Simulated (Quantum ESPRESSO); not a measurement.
A calculation with Quantum ESPRESSO 7.5 of NbAu2 (ASE script, structure from a POSCAR):

run.py

```python
import numpy as np
from ase.calculators.espresso import Espresso, EspressoProfile
from ase.io import read

atoms = read('POSCAR')

input_data = {
    'control': {'calculation': 'scf', 'prefix': 'pwscf', 'outdir': './tmp', 'tprnfor': True, 'tstress': True, 'disk_io': 'nowf'},
    'system': {'ecutwfc': 45.0, 'ecutrho': 360.0, 'nbnd': 25, 'occupations': 'smearing', 'smearing': 'fd', 'degauss': 0.00367493},
    'electrons': {'conv_thr': 6e-10, 'electron_maxstep': 120, 'mixing_beta': 0.5},
}
pseudopotentials = {'Nb': 'nb_pbesol_v1.uspp.F.UPF', 'Au': 'au_pbesol_v1.uspp.F.UPF'}
profile = EspressoProfile(command='mpirun -n 2 pw.x -nk 2', pseudo_dir='pseudo')
dft = Espresso(profile=profile, input_data=input_data, pseudopotentials=pseudopotentials, kpts=(7, 7, 10), koffset=(0, 0, 0))
atoms.calc = dft

print(f'energy {atoms.get_potential_energy():.8f} eV')
print('forces (eV/A)')
print(np.round(atoms.get_forces(), 6))
print('stress (eV/A^3, Voigt)')
print(np.round(atoms.get_stress(), 8))
print(f'Fermi level {dft.get_fermi_level():.4f} eV')
```

File POSCAR:

```
NbAu2
1.0
    4.6100000000      0.0000000000      0.0000000000
   -2.3050000000      3.9923771114      0.0000000000
    0.0000000000      0.0000000000      2.7200000000
Au Nb
2 1
Direct
    0.6666666667      0.3333333333      0.5000000000
    0.3333333333      0.6666666667      0.5000000000
    0.0000000000      0.0000000000      0.0000000000
```

Potentials or basis: GBRV 1.5 PBEsol.

The run is started by

```sh
$ OMP_NUM_THREADS=1 python run.py
```

Problem. Write the same calculation in another form: native input, structure typed inline.

Solution. As run:

Contents of pw.in:

```
&CONTROL
  calculation = 'scf'
  prefix = 'pwscf'
  outdir = './tmp'
  pseudo_dir = './pseudo'
  tprnfor = .true.
  tstress = .true.
  disk_io = 'low'
/
&SYSTEM
  ibrav = 0
  celldm(1) = 8
  nat = 3
  ntyp = 2
  ecutwfc = 45
  ecutrho = 360
  nbnd = 25
  occupations = 'smearing'
  smearing = 'fd'
  degauss = 0.00367493
/
&ELECTRONS
  conv_thr = 6d-10
  electron_maxstep = 120
  mixing_beta = 0.5
/
ATOMIC_SPECIES
Au   196.9666 au_pbesol_v1.uspp.F.UPF
Nb    92.9064 nb_pbesol_v1.uspp.F.UPF
CELL_PARAMETERS alat
  1.0889546793156   0.0000000000000   0.0000000000000
 -0.5444773396578   0.9430624158463   0.0000000000000
  0.0000000000000   0.0000000000000   0.6425068823728
ATOMIC_POSITIONS crystal
Au     0.6666666667    0.3333333333    0.5000000000
Au     0.3333333333    0.6666666667    0.5000000000
Nb     0.0000000000    0.0000000000    0.0000000000
K_POINTS automatic
7 7 10 0 0 0
```

The input pp_density.in:

```
&INPUTPP
  prefix = 'pwscf'
  outdir = './tmp'
  filplot = 'density.dat'
  plot_num = 0
/
&PLOT
  nfile = 1
  filepp(1) = 'density.dat'
  iflag = 3
  output_format = 6
  fileout = 'density.cube'
/
```

Contents of pp_potential.in:

```
&INPUTPP
  prefix = 'pwscf'
  outdir = './tmp'
  filplot = 'potential.dat'
  plot_num = 11
/
&PLOT
  nfile = 1
  filepp(1) = 'potential.dat'
  iflag = 3
  output_format = 6
  fileout = 'potential.cube'
/
```

Potentials or basis: GBRV 1.5 PBEsol.

Command:

```console
$ OMP_NUM_THREADS=1 mpirun -n 2 pw.x -nk 2 -in pw.in > pw.out
$ OMP_NUM_THREADS=1 mpirun -n 1 pp.x -in pp_density.in > pp_density.out
$ OMP_NUM_THREADS=1 mpirun -n 1 pp.x -in pp_potential.in > pp_potential.out
```

Both were run:

|  | ASE script, structure from a POSCAR | native input, structure typed inline |
| --- | --- | --- |
| Pressure | 1.2 GPa | 1.2 GPa |
| Band gap on the k mesh | none (metal or under the smearing width) | none (metal or under the smearing width) |

Keys that steer only the numerical path or the files written may differ.

Cost: of two timed runs behind this (PBEsol single point; inputs of 3 atoms), the shorter took 22 s of wall time and the longer 25 s, on 2 MPI ranks of Arm Neoverse V2. The hosts were shared with other jobs, which can slow a run.
